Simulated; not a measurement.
# SbRh3: a response run at many settings, part 3 of 4

Aim: for SbRh3, relax the cell, relax to small forces and stress and test how the response depends on the settings, sound and unsound.

DFT PBEsol, scalar-relativistic, plane waves, PAW.

## (6) The reference run: elastic constants

The input, input.yaml:

```yaml
crystal:
  lattice:
    - [3.9076246385, 0.0, 0.0]
    - [0.0, 3.9076246385, 0.0]
    - [0.0, 0.0, 3.9076246385]
  atoms:
    - { symbol: Sb, position: [0.0, 0.0, 0.0] }
    - { symbol: Rh, position: [0.5, 0.5, 0.0] }
    - { symbol: Rh, position: [0.5, 0.0, 0.5] }
    - { symbol: Rh, position: [0.0, 0.5, 0.5] }
basis:
  ecutwfc: 420
kpoints:
  mp_grid: { grid: [10, 10, 10] }
hamiltonian:
  xc: pbesol
scf:
  occupations: { method: fermi_dirac, width: 0.15 }
output:
  forces: true
  stress: true
  eigenvalues: true
elastic:
  mode: relaxed_ion
  stencil: two_point
```

Launch:

```console
$ dft run input.yaml --threads 1 --pin off --max-ram 2560MiB --backend cpu --events-out ev --progress --plain --runs-dir out
```

Standard output:

```text
Warning: RAYON_NUM_THREADS=1 ignored (pool sized by the plan → 1); use --threads N
band count auto-derived: 42 (N_el = 66.0; filled up to band 33; 40 by the electrons, moments and atoms)
Engine: dft, x86_64-unknown-linux-gnu
Pseudopotentials: kind: paw
Pseudopotential: Sb, paw, valence charge 15, recommended cutoff 420 eV (normal), Sb.paw
Pseudopotential: Rh, paw, valence charge 17, recommended cutoff 420 eV (normal), Rh.paw
Functional definition: PBEsol
  exchange = pbesol_x
  correlation = pbesol_c
Crystal: 4 atoms, lattice volume = 59.668 Å³
Basis set: ecut = 420 eV, 1189 PW (Γ), exchange–correlation on 54×54×54 points (8 copies of the dense FFT grid, shifted against one another)
Bands: 42, of which v1, the nominal top of the filled ones, is band 33 counted from 1 (32 counted from 0)
Symmetry: 48 space group operations
Space group: Pm-3m (ITA 221), of the structure as read, at distance tolerance 3.9e-5 Å
k-points: 56 of 1000
Non-local potential: Sb, projectors of the file, l = 0: 2, l = 1: 2, l = 2: 2, l = 3: 2
Non-local potential: Rh, projectors of the file, l = 0: 3, l = 1: 2, l = 2: 2, l = 3: 1
PAW form: soft (Blöchl's): semilocal exchange-correlation on the pseudo side does not see the compensation charge
PAW frozen core: Sb, regenerated for the run's functional, and the local potential with it (the file was generated under x = pbe(κ = 0.804, μ = 0.2195149727645171), c = pbe(β = 0.06672455060314922))
PAW frozen core: Rh, regenerated for the run's functional, and the local potential with it (the file was generated under x = pbe(κ = 0.804, μ = 0.2195149727645171), c = pbe(β = 0.06672455060314922))
PAW one-centre angular grid: Sb, 590 points (default); XC on 64 Gauss nodes
PAW one-centre angular grid: Rh, 590 points (default); XC on 64 Gauss nodes
Initial density: superposition of atomic densities (neutral atoms: chi_scale 0, normalization atom), corrected by the library's trained network
Initial wavefunctions: pseudopotential atomic-orbital guess
Functional: x = pbesol(κ = 0.804, μ = 0.12345679012345678), c = pbesol(β = 0.046)
SCF iter   1: F=—  HF=-25425.493579 eV  |F-HF|=—  |Δ(HF+E_count)|=         —  Δρ=1.27e-2  dr2=8.14e-2  ethr=1.77e-3  ⟨swp⟩=6.1  Hψ=8996  notcnv=0  defer=17
preconditioner: auto → Kerker (q_TF=auto, 2.775 Å⁻¹)  [metal: Δε(μ)=0.071 eV  Ē_g=15.080 eV  σ=0.150 eV  W_gap=0.12  n_scr=18 (ndim 8)  ℏωp=31.2 eV  f_vac=0.000  D(μ)=2.48/eV (n_scr^D=18)]
SCF iter   2: F=—  HF=-25425.479056 eV  |F-HF|=—  |Δ(HF+E_count)|=   1.45e-2  Δρ=5.77e-3  dr2=1.74e-2  ethr=1.23e-4  ⟨swp⟩=1.3  Hψ=2849  notcnv=0  defer=19
SCF iter   3: F=—  HF=-25425.474985 eV  |F-HF|=—  |Δ(HF+E_count)|=   4.07e-3  Δρ=9.02e-4  dr2=3.65e-4  ethr=2.64e-5  ⟨swp⟩=2.0  Hψ=2951  notcnv=0  defer=19
SCF iter   4: F=—  HF=-25425.474933 eV  |F-HF|=—  |Δ(HF+E_count)|=   5.14e-5  Δρ=1.45e-4  dr2=2.81e-5  ethr=5.54e-7  ⟨swp⟩=2.9  Hψ=4069  notcnv=0  defer=19
SCF iter   5: F=—  HF=-25425.474923 eV  |F-HF|=—  |Δ(HF+E_count)|=   1.02e-5  Δρ=4.32e-5  dr2=1.23e-6  ethr=4.25e-8  ⟨swp⟩=2.4  Hψ=3589  notcnv=0  defer=19
SCF iter   6: F=—  HF=-25425.474922 eV  |F-HF|=—  |Δ(HF+E_count)|=   1.00e-6  Δρ=9.70e-6  dr2=1.01e-7  ethr=1.86e-9  ⟨swp⟩=2.3  Hψ=3084  notcnv=0  defer=20
SCF iter   7: F=—  HF=-25425.474922 eV  |F-HF|=—  |Δ(HF+E_count)|=   3.40e-8  Δρ=3.75e-6  dr2=6.23e-9  ethr=1.53e-10  ⟨swp⟩=2.0  Hψ=3288  notcnv=0  defer=20
SCF iter   8: F=—  HF=-25425.474922 eV  |F-HF|=—  |Δ(HF+E_count)|=   1.72e-9  Δρ=8.04e-7  dr2=4.78e-10  ethr=9.44e-12  ⟨swp⟩=2.0  Hψ=3474  notcnv=0  defer=20
SCF iter   9: F=—  HF=-25425.474922 eV  |F-HF|=—  |Δ(HF+E_count)|=  9.46e-11  Δρ=2.73e-7  dr2=4.30e-11  ethr=7.24e-13 (applied; sched 1.00e-12)  ⟨swp⟩=2.0  Hψ=3110  notcnv=0  defer=26
SCF iter  10: F=—  HF=-25425.474922 eV  |F-HF|=—  |Δ(HF+E_count)|=  1.09e-11  Δρ=8.87e-8  dr2=2.59e-12  ethr=6.52e-14 (applied; sched 1.00e-12)  ⟨swp⟩=2.1  Hψ=3167  notcnv=0  defer=62
SCF iter  11: F=-25425.474922 eV  HF=-25425.474922 eV  |F-HF|=0.00e0  |Δ(HF+E_count)|=  3.64e-12  Δρ=1.35e-8  dr2=9.36e-14  ethr=1.00e-12  ⟨swp⟩=7.4  Hψ=11202  notcnv=0
SCF 1 converged in 11 iterations: F = -25425.474922 eV  dr2 = 9.36e-14
Crystal: 4 atoms, lattice volume = 59.548 Å³
Symmetry: 16 space group operations
k-points: 126 of 1000
Initial density: handed on by an earlier stage of this run
Initial wavefunctions: those handed on with the density
iter 1 solved again at ethr=9.04e-8 eV; its pass at ethr=3.10e-3 eV (dr2=5.97e-5 eV) is discarded
SCF iter   1: F=—  HF=-25425.474691 eV  |F-HF|=—  |Δ(HF+E_count)|=         —  Δρ=3.36e-4  dr2=3.88e-5  ethr=9.04e-8  ⟨swp⟩=3.1  Hψ=22601  notcnv=0  defer=6
preconditioner: auto → Kerker (q_TF=auto, 2.775 Å⁻¹)  [metal: Δε(μ)=0.049 eV  Ē_g=15.105 eV  σ=0.150 eV  W_gap=0.08  n_scr=18 (ndim 8)  ℏωp=31.2 eV  f_vac=0.000  D(μ)=2.56/eV (n_scr^D=26)]
SCF iter   2: F=—  HF=-25425.474678 eV  |F-HF|=—  |Δ(HF+E_count)|=   1.30e-5  Δρ=1.64e-4  dr2=9.30e-6  ethr=5.87e-8  ⟨swp⟩=1.0  Hψ=5156  notcnv=0  defer=6
SCF iter   3: F=—  HF=-25425.474673 eV  |F-HF|=—  |Δ(HF+E_count)|=   4.20e-6  Δρ=2.81e-5  dr2=4.31e-7  ethr=1.41e-8  ⟨swp⟩=2.2  Hψ=6236  notcnv=0  defer=6
SCF iter   4: F=—  HF=-25425.474673 eV  |F-HF|=—  |Δ(HF+E_count)|=   4.93e-7  Δρ=6.34e-6  dr2=2.50e-8  ethr=6.53e-10  ⟨swp⟩=2.2  Hψ=6641  notcnv=0  defer=6
SCF iter   5: F=—  HF=-25425.474673 eV  |F-HF|=—  |Δ(HF+E_count)|=   6.21e-9  Δρ=2.08e-6  dr2=4.32e-9  ethr=3.78e-11  ⟨swp⟩=2.2  Hψ=7381  notcnv=0  defer=6
SCF iter   6: F=—  HF=-25425.474673 eV  |F-HF|=—  |Δ(HF+E_count)|=   1.24e-9  Δρ=5.39e-7  dr2=1.26e-10  ethr=6.55e-12  ⟨swp⟩=2.1  Hψ=6752  notcnv=0  defer=6
SCF iter   7: F=—  HF=-25425.474673 eV  |F-HF|=—  |Δ(HF+E_count)|=  2.91e-11  Δρ=1.27e-7  dr2=6.76e-12  ethr=1.92e-13 (applied; sched 1.00e-12)  ⟨swp⟩=2.1  Hψ=8075  notcnv=0  defer=136
SCF iter   8: F=—  HF=-25425.474673 eV  |F-HF|=—  |Δ(HF+E_count)|=  7.28e-12  Δρ=4.38e-8  dr2=9.60e-13  ethr=1.02e-14 (applied; sched 1.00e-12)  ⟨swp⟩=2.1  Hψ=7689  notcnv=0  defer=137
SCF iter   9: F=-25425.474673 eV  HF=-25425.474673 eV  |F-HF|=0.00e0  |Δ(HF+E_count)|=    0.00e0  Δρ=8.66e-9  dr2=4.65e-14  ethr=1.00e-12  ⟨swp⟩=3.0  Hψ=19618  notcnv=0
SCF 2 converged in 9 iterations: F = -25425.474673 eV  dr2 = 4.65e-14
Crystal: 4 atoms, lattice volume = 59.787 Å³
iter 1 solved again at ethr=7.18e-10 eV; its pass at ethr=3.10e-3 eV (dr2=4.74e-7 eV) is discarded
SCF iter   1: F=—  HF=-25425.474679 eV  |F-HF|=—  |Δ(HF+E_count)|=         —  Δρ=1.92e-4  dr2=4.74e-7  ethr=7.18e-10  ⟨swp⟩=2.1  Hψ=20763  notcnv=0  defer=2
preconditioner: auto → Kerker (q_TF=auto, 2.774 Å⁻¹)  [metal: Δε(μ)=0.048 eV  Ē_g=15.071 eV  σ=0.150 eV  W_gap=0.08  n_scr=18 (ndim 8)  ℏωp=31.1 eV  f_vac=0.000  D(μ)=2.58/eV (n_scr^D=26)]
SCF iter   2: F=—  HF=-25425.474677 eV  |F-HF|=—  |Δ(HF+E_count)|=   1.36e-6  Δρ=9.77e-5  dr2=1.22e-7  ethr=7.18e-10  ⟨swp⟩=1.0  Hψ=5154  notcnv=0  defer=2
SCF iter   3: F=—  HF=-25425.474680 eV  |F-HF|=—  |Δ(HF+E_count)|=   2.91e-6  Δρ=7.32e-7  dr2=1.80e-10  ethr=1.85e-10  ⟨swp⟩=1.0  Hψ=5154  notcnv=0  defer=2
SCF iter   4: F=—  HF=-25425.474680 eV  |F-HF|=—  |Δ(HF+E_count)|=  4.37e-11  Δρ=2.62e-7  dr2=5.65e-11  ethr=2.73e-13 (applied; sched 1.00e-12)  ⟨swp⟩=2.1  Hψ=6981  notcnv=0  defer=133
SCF iter   5: F=—  HF=-25425.474680 eV  |F-HF|=—  |Δ(HF+E_count)|=  1.46e-11  Δρ=7.65e-8  dr2=3.37e-12  ethr=8.55e-14 (applied; sched 1.00e-12)  ⟨swp⟩=2.3  Hψ=6743  notcnv=0  defer=135
SCF iter   6: F=—  HF=-25425.474680 eV  |F-HF|=—  |Δ(HF+E_count)|=  3.64e-12  Δρ=2.47e-8  dr2=1.20e-13  ethr=5.11e-15 (applied; sched 1.00e-12)  ⟨swp⟩=2.1  Hψ=7523  notcnv=0  defer=137
SCF iter   7: F=-25425.474680 eV  HF=-25425.474680 eV  |F-HF|=7.28e-12  |Δ(HF+E_count)|=  3.64e-12  Δρ=6.98e-9  dr2=1.48e-14  ethr=1.00e-12  ⟨swp⟩=4.0  Hψ=16090  notcnv=0
SCF 3 converged in 7 iterations: F = -25425.474680 eV  dr2 = 1.48e-14
Symmetry: 8 space group operations
k-points: 186 of 1000
iter 1 solved again at ethr=2.37e-8 eV; its pass at ethr=3.10e-3 eV (dr2=1.57e-5 eV) is discarded
SCF iter   1: F=—  HF=-25425.474850 eV  |F-HF|=—  |Δ(HF+E_count)|=         —  Δρ=2.46e-4  dr2=1.07e-5  ethr=2.37e-8  ⟨swp⟩=3.0  Hψ=35075  notcnv=0  defer=3
preconditioner: auto → Kerker (q_TF=auto, 2.775 Å⁻¹)  [metal: Δε(μ)=0.046 eV  Ē_g=15.088 eV  σ=0.150 eV  W_gap=0.08  n_scr=18 (ndim 8)  ℏωp=31.2 eV  f_vac=0.000  D(μ)=2.57/eV (n_scr^D=26)]
SCF iter   2: F=—  HF=-25425.474838 eV  |F-HF|=—  |Δ(HF+E_count)|=   1.15e-5  Δρ=1.24e-4  dr2=3.38e-6  ethr=1.62e-8  ⟨swp⟩=1.0  Hψ=7606  notcnv=0  defer=3
SCF iter   3: F=—  HF=-25425.474838 eV  |F-HF|=—  |Δ(HF+E_count)|=   7.24e-7  Δρ=2.06e-5  dr2=1.63e-7  ethr=5.13e-9  ⟨swp⟩=2.1  Hψ=13133  notcnv=0  defer=3
SCF iter   4: F=—  HF=-25425.474838 eV  |F-HF|=—  |Δ(HF+E_count)|=   4.57e-8  Δρ=4.47e-6  dr2=3.38e-9  ethr=2.47e-10  ⟨swp⟩=2.3  Hψ=9879  notcnv=0  defer=3
SCF iter   5: F=—  HF=-25425.474838 eV  |F-HF|=—  |Δ(HF+E_count)|=  3.67e-10  Δρ=7.75e-7  dr2=1.10e-10  ethr=5.11e-12  ⟨swp⟩=2.8  Hψ=14298  notcnv=0  defer=3
SCF iter   6: F=—  HF=-25425.474838 eV  |F-HF|=—  |Δ(HF+E_count)|=  1.82e-11  Δρ=1.05e-7  dr2=4.14e-12  ethr=1.66e-13 (applied; sched 1.00e-12)  ⟨swp⟩=2.0  Hψ=13134  notcnv=0  defer=194
SCF iter   7: F=—  HF=-25425.474838 eV  |F-HF|=—  |Δ(HF+E_count)|=  3.64e-12  Δρ=2.24e-8  dr2=3.17e-13  ethr=6.28e-15 (applied; sched 1.00e-12)  ⟨swp⟩=2.2  Hψ=10150  notcnv=0  defer=206
SCF iter   8: F=-25425.474838 eV  HF=-25425.474838 eV  |F-HF|=3.64e-12  |Δ(HF+E_count)|=  1.09e-11  Δρ=6.87e-9  dr2=1.89e-14  ethr=1.00e-12  ⟨swp⟩=4.0  Hψ=23714  notcnv=0
SCF 4 converged in 8 iterations: F = -25425.474838 eV  dr2 = 1.89e-14
iter 1 solved again at ethr=6.03e-12 eV; its pass at ethr=3.10e-3 eV (dr2=3.98e-9 eV) is discarded
SCF iter   1: F=—  HF=-25425.474846 eV  |F-HF|=—  |Δ(HF+E_count)|=         —  Δρ=4.39e-6  dr2=3.90e-9  ethr=6.03e-12  ⟨swp⟩=3.1  Hψ=35143  notcnv=0  defer=2
SCF iter   2: F=—  HF=-25425.474838 eV  |F-HF|=—  |Δ(HF+E_count)|=   8.77e-6  Δρ=1.86e-6  dr2=8.68e-10  ethr=5.91e-12  ⟨swp⟩=2.0  Hψ=13772  notcnv=0  defer=2
SCF iter   3: F=—  HF=-25425.474838 eV  |F-HF|=—  |Δ(HF+E_count)|=  4.73e-11  Δρ=3.92e-7  dr2=5.95e-11  ethr=1.32e-12  ⟨swp⟩=1.0  Hψ=7613  notcnv=0  defer=2
SCF iter   4: F=—  HF=-25425.474838 eV  |F-HF|=—  |Δ(HF+E_count)|=  7.28e-12  Δρ=1.08e-7  dr2=7.93e-12  ethr=9.01e-14 (applied; sched 1.00e-12)  ⟨swp⟩=1.1  Hψ=7623  notcnv=0  defer=201
SCF iter   5: F=—  HF=-25425.474838 eV  |F-HF|=—  |Δ(HF+E_count)|=    0.00e0  Δρ=3.13e-8  dr2=5.03e-13  ethr=1.20e-14 (applied; sched 1.00e-12)  ⟨swp⟩=2.2  Hψ=10008  notcnv=0  defer=204
SCF iter   6: F=-25425.474838 eV  HF=-25425.474838 eV  |F-HF|=7.28e-12  |Δ(HF+E_count)|=    0.00e0  Δρ=9.70e-9  dr2=3.71e-14  ethr=1.00e-12  ⟨swp⟩=4.0  Hψ=23995  notcnv=0
SCF 5 converged in 6 iterations: F = -25425.474838 eV  dr2 = 3.71e-14
SCF converged after 11 iterations
Free energy (F): -25425.474922 eV
Harris-Foulkes:  -25425.474922 eV  (|F-HF|=0.00e0)
Internal energy: -25425.269799 eV  (E = F + TS)
E sigma→0 (E₀):  -25425.372361 eV
Entropy (-TS):   -0.205123 eV (-51.281 meV/atom)
Fermi energy:    20.816658 eV
--- Per-component energies (eV) ---
  E_band       = -325.595423
  E_kinetic    = 1937.940373
  E_local      = -5977.252901  (includes V_loc(G=0)·N_el)
  E_nonlocal   = 1441.696041
  E_hartree    = 2263.349123
  E_xc         = -802.117887
  E_vxc        = -934.372975  (∫ρ·V_xc dr)
  E_paw        = -15078.107679  (= ΣΔE_a)
  E_vpaw       = -1320.306828  (= ΣTr[D̂ρ^β])
  E_aug_tail   = 0.002611  (compensation charges beyond the density's cutoff)
  E_ewald      = -9211.939936
  E_core_change = 1.160456  (= ΣΔE_core)
  E_smearing   = -0.205123  (= −TS)
  E_closure    = 0.000000  (closes the sum)
  Σ components = -25425.474922   (vs F -25425.474922, Δ=0.00e0)
--- Forces (eV/Å), atoms counted from 1 ---
  atom   1  Sb    -0.00000000     0.00000000    -0.00000000
  atom   2  Rh     0.00000000    -0.00000000     0.00000000
  atom   3  Rh     0.00000000    -0.00000000     0.00000000
  atom   4  Rh     0.00000000     0.00000000    -0.00000000
  max |Σ_I F_I| component: 1.09e-28 eV/Å
--- Stress (GPa, compression-positive) ---
       -0.001096       0.000000       0.000000
       -0.000000      -0.001096       0.000000
        0.000000       0.000000      -0.001096
  P = ⅓ Tr σ = -0.0011 GPa (-0.011 kbar)
--- Band table (eV; the first three rows and the last of 56) ---
  k-point 0: bands = ["-57.4065", "-57.3251", "-57.3251", "-25.5036", "-25.5036", "-25.5036", "-25.2928", "-25.2928", "-25.2928", "-25.1065", "-25.1065", "-25.1065", "-8.4014", "-8.4014", "-8.3946", "-8.3946", "-8.3946", "8.4703", "15.0277", "16.0461", "16.0461", "16.1971", "16.1971", "16.1971", "19.1687", "19.1687", "19.1687", "19.2703", "19.2703", "19.2703", "20.6148", "20.6148", "21.3510", "21.8424", "21.8424", "21.8424", "24.0623", "29.1591", "29.1591", "29.4062", "29.4062", "29.4062"]
  k-point 1: bands = ["-57.4047", "-57.3269", "-57.3251", "-25.4982", "-25.4982", "-25.4952", "-25.2945", "-25.2945", "-25.2935", "-25.1163", "-25.1105", "-25.1105", "-8.4007", "-8.3996", "-8.3946", "-8.3938", "-8.3938", "8.5658", "15.1054", "15.8968", "16.1429", "16.1974", "16.1974", "16.2298", "18.5844", "18.5844", "18.9601", "19.1106", "19.9172", "19.9172", "20.5721", "20.6114", "21.2507", "21.8115", "21.8115", "21.8427", "24.4109", "28.4018", "29.1060", "29.4648", "29.4648", "30.2367"]
  k-point 2: bands = ["-57.3996", "-57.3319", "-57.3251", "-25.4832", "-25.4832", "-25.4711", "-25.2997", "-25.2997", "-25.2951", "-25.1444", "-25.1210", "-25.1210", "-8.3988", "-8.3948", "-8.3943", "-8.3915", "-8.3915", "8.8404", "15.1878", "15.5395", "16.1760", "16.1760", "16.3215", "16.4218", "18.1765", "18.1765", "18.5183", "18.9533", "20.2579", "20.2579", "20.3547", "20.5799", "20.9808", "21.8435", "22.0512", "22.0512", "24.8039", "28.0950", "28.9481", "29.3023", "29.3023", "31.1547"]
  k-point 55: bands = ["-57.3519", "-57.3519", "-57.3519", "-25.5846", "-25.4974", "-25.4974", "-25.4974", "-25.1598", "-25.1598", "-25.1598", "-25.0951", "-25.0951", "-8.3994", "-8.3994", "-8.3994", "-8.3746", "-8.3746", "10.1158", "15.9545", "15.9545", "15.9545", "17.0243", "17.0243", "17.0243", "17.9553", "17.9553", "17.9553", "19.2632", "19.2632", "19.2632", "19.6965", "19.6965", "21.4299", "21.4299", "21.4299", "21.4326", "21.4566", "26.6674", "26.6674", "26.6674", "33.4565", "33.4565"]
--- Elastic constants: 2 strain directions × 2 members + reference (group order 48) ---
  dense FFT box of the reference and of every strained cell: 27×27×27
  strains applied: 11, 23; error gains: componentwise 1.00 (the most a stress slope's error grows in a printed constant), spectral 1.73 (1 for all six strains in a standard setting)
  C = ∂σ_k/∂η_j (tension-positive GPa; Voigt order 11 22 33 23 13 12):
       339.949    179.611    179.611     -0.000     -0.000     -0.000
       179.611    339.949    179.611     -0.000     -0.000     -0.000
       179.611    179.611    339.949     -0.000     -0.000     -0.000
         0.000     -0.000     -0.000    128.534      0.000      0.000
         0.000      0.000     -0.000     -0.000    128.534      0.000
         0.000     -0.000      0.000      0.000      0.000    128.534
  reference stress σ⁰ (GPa):      0.001      0.001      0.001     -0.000     -0.000      0.000
  C* (energy form; C + prestress term) asymmetry max|C*_kj − C*_jk| = 8.527e-14 GPa — a small one proves nothing (zero by symmetry where the batch's group is 432, −43m or m−3m); a large one is finite-difference/SCF noise where every solve meets its electron count
  moduli (Voigt/Reuss/Hill, GPa): K = 233.06/233.06/233.06   G = 109.19/103.55/106.37   E = 276.97   ν = 0.302
  mechanically stable: yes (min eigenvalue of sym C = 128.53 GPa)
  strain η (Voigt 11):  stress-route row diagonal C_11 = 339.95 GPa, energy-path curvature d²(F+E_count+ΔE)/dδ²/Ω₀ = 340.12 GPa
         δ    σ_11 (GPa)             F (eV)   n_scf  n_hpsi   n_pw
    -2.000e-3      -0.6829      -25425.4746729       9   92165   1189   relax 0 steps, max|allowed force component| 4.27e-28 eV/Å
     2.000e-3       0.6769      -25425.4746801       7   70424   1189   relax 0 steps, max|allowed force component| 3.62e-28 eV/Å
  strain η (Voigt 23):  stress-route row diagonal C_44 = 128.53 GPa, energy-path curvature d²(F+E_count+ΔE)/dδ²/Ω₀ = 128.51 GPa
         δ    σ_23 (GPa)             F (eV)   n_scf  n_hpsi   n_pw
    -2.000e-3      -0.2571      -25425.4748376       8  129965   1189   relax 0 steps, max|allowed force component| 9.55e-29 eV/Å
     2.000e-3       0.2571      -25425.4748376       6  101130   1189   relax 0 steps, max|allowed force component| 3.86e-28 eV/Å
```

Wall time 100 s (1 thread of Intel Xeon Platinum 8259CL at 2.50GHz (Skylake/Cascade Lake), shared host); peak memory 0.68 GiB.

Derived from the tensor and the density, 11.980 g/cm³, with v_l = √((B+4G/3)/ρ), v_t = √(G/ρ), v_m = [(2/v_t³+1/v_l³)/3]^(−1/3) and Θ = (ħ/k_B)·v_m·(6π²n/V)^(1/3):

| quantity | value |
| --- | --- |
| bulk modulus B | 233.1 GPa |
| shear modulus G | 106.4 GPa |
| B/G | 2.19 |
| universal anisotropy index | 0.27 |
| sound speeds v_l, v_t | 5594, 2980 m/s |
| Debye temperature Θ | 403 K |

Young's modulus by Cartesian direction:

```
direction  E (GPa)
(1, 0, 0)      216
(0, 1, 0)      216
(0, 0, 1)      216
(1, 1, 0)      289
(1, 0, 1)      289
(0, 1, 1)      289
(1, 1, 1)      326
```

## (7) Changed: k mesh 6×6×6

Changes to input.yaml since step 6:

```diff
@@ -13,3 +13,3 @@
 kpoints:
-  mp_grid: { grid: [10, 10, 10] }
+  mp_grid: { grid: [6, 6, 6] }
 hamiltonian:
```

Launch:

```console
$ dft run input.yaml --threads 1 --pin off --max-ram 2560MiB --backend cpu --events-out ev --progress --plain --runs-dir out
```

Standard output, cut to the lines that bear on the results:

```text
[...]
SCF converged after 11 iterations
Free energy (F): -25425.477060 eV
[...]
E sigma→0 (E₀):  -25425.376299 eV
Entropy (-TS):   -0.201523 eV (-50.381 meV/atom)
Fermi energy:    20.819120 eV
[...]
--- Forces (eV/Å), atoms counted from 1 ---
  atom   1  Sb    -0.00000000    -0.00000000    -0.00000000
  atom   2  Rh    -0.00000000    -0.00000000     0.00000000
[...]
  strain η (Voigt 23):  stress-route row diagonal C_44 = 128.07 GPa, energy-path curvature d²(F+E_count+ΔE)/dδ²/Ω₀ = 128.38 GPa
         δ    σ_23 (GPa)             F (eV)   n_scf  n_hpsi   n_pw
    -2.000e-3      -0.2561      -25425.4769595       8   36119   1189   relax 0 steps, max|allowed force component| 1.80e-28 eV/Å
     2.000e-3       0.2561      -25425.4769595       6   27580   1189   relax 0 steps, max|allowed force component| 3.30e-28 eV/Å
```

Run time: 35 s. Hardware: 1 thread of Intel Xeon Platinum 8259CL at 2.50GHz (Skylake/Cascade Lake), shared host; peak memory 0.48 GiB.

## (8) The same with cutoff 250 eV

Changes to input.yaml since step 7:

```diff
@@ -11,5 +11,5 @@
 basis:
-  ecutwfc: 420
+  ecutwfc: 250
 kpoints:
-  mp_grid: { grid: [6, 6, 6] }
+  mp_grid: { grid: [10, 10, 10] }
 hamiltonian:
```

Launch:

```console
$ dft run input.yaml --threads 1 --pin off --max-ram 2560MiB --backend cpu --events-out ev --progress --plain --runs-dir out
```

Standard output, cut to the lines that bear on the results:

```text
Warning: basis.ecutwfc = 250 eV is below the records' recommended 420 eV, and the density's cutoff is lower with it unless basis.ecutrho_ratio is high enough to keep the records' density cutoff: compare with a run at a higher cutoff
Warning: RAYON_NUM_THREADS=1 ignored (pool sized by the plan → 1); use --threads N
band count auto-derived: 42 (N_el = 66.0; filled up to band 33; 40 by the electrons, moments and atoms)
[...]
[... 2 set-up lines as earlier in the session ...]
[...]
    -2.000e-3      -9.0698      -25419.6181090       9   90322    554   relax 0 steps, max|allowed force component| 3.91e-28 eV/Å
     2.000e-3      -7.4291      -25419.6457413       8   80647    554   relax 0 steps, max|allowed force component| 3.76e-28 eV/Å
  strain η (Voigt 23):  stress-route row diagonal C_44 = 178.87 GPa, energy-path curvature d²(F+E_count+ΔE)/dδ²/Ω₀ = 770.51 GPa
         δ    σ_23 (GPa)             F (eV)   n_scf  n_hpsi   n_pw
    -2.000e-3      -0.3577      -25419.6387121       8  123849    554   relax 0 steps, max|allowed force component| 1.33e-28 eV/Å
     2.000e-3       0.3577      -25419.6387121       8  126787    554   relax 0 steps, max|allowed force component| 3.36e-28 eV/Å
```

Run time: 69 s. Hardware: 1 thread of Intel Xeon Platinum 8259CL at 2.50GHz (Skylake/Cascade Lake), shared host; peak memory 0.51 GiB.

## (9) Trial: k mesh 14×14×14

Changes to input.yaml since step 8:

```diff
@@ -11,5 +11,5 @@
 basis:
-  ecutwfc: 250
+  ecutwfc: 420
 kpoints:
-  mp_grid: { grid: [10, 10, 10] }
+  mp_grid: { grid: [14, 14, 14] }
 hamiltonian:
```

Launch:

```console
$ dft run input.yaml --threads 1 --pin off --max-ram 2560MiB --backend cpu --events-out ev --progress --plain --runs-dir out
```

Standard output, cut to the lines that bear on the results:

```text
Warning: RAYON_NUM_THREADS=1 ignored (pool sized by the plan → 1); use --threads N
band count auto-derived: 42 (N_el = 66.0; filled up to band 33; 40 by the electrons, moments and atoms)
[...]
[... 4 set-up lines as earlier in the session ...]
[...]
     2.000e-3       0.6777      -25425.4746985       7  161323   1201   relax 0 steps, max|allowed force component| 3.81e-28 eV/Å
  strain η (Voigt 23):  stress-route row diagonal C_44 = 128.57 GPa, energy-path curvature d²(F+E_count+ΔE)/dδ²/Ω₀ = 128.57 GPa
         δ    σ_23 (GPa)             F (eV)   n_scf  n_hpsi   n_pw
    -2.000e-3      -0.2571      -25425.4748537       8  318615   1193   relax 0 steps, max|allowed force component| 1.20e-28 eV/Å
     2.000e-3       0.2571      -25425.4748537       6  249517   1193   relax 0 steps, max|allowed force component| 3.83e-28 eV/Å
```

Run time: 3.9 min. Hardware: 1 thread of Intel Xeon Platinum 8259CL at 2.50GHz (Skylake/Cascade Lake), shared host; peak memory 1.1 GiB.

(Part 3 of 4 ends here.)
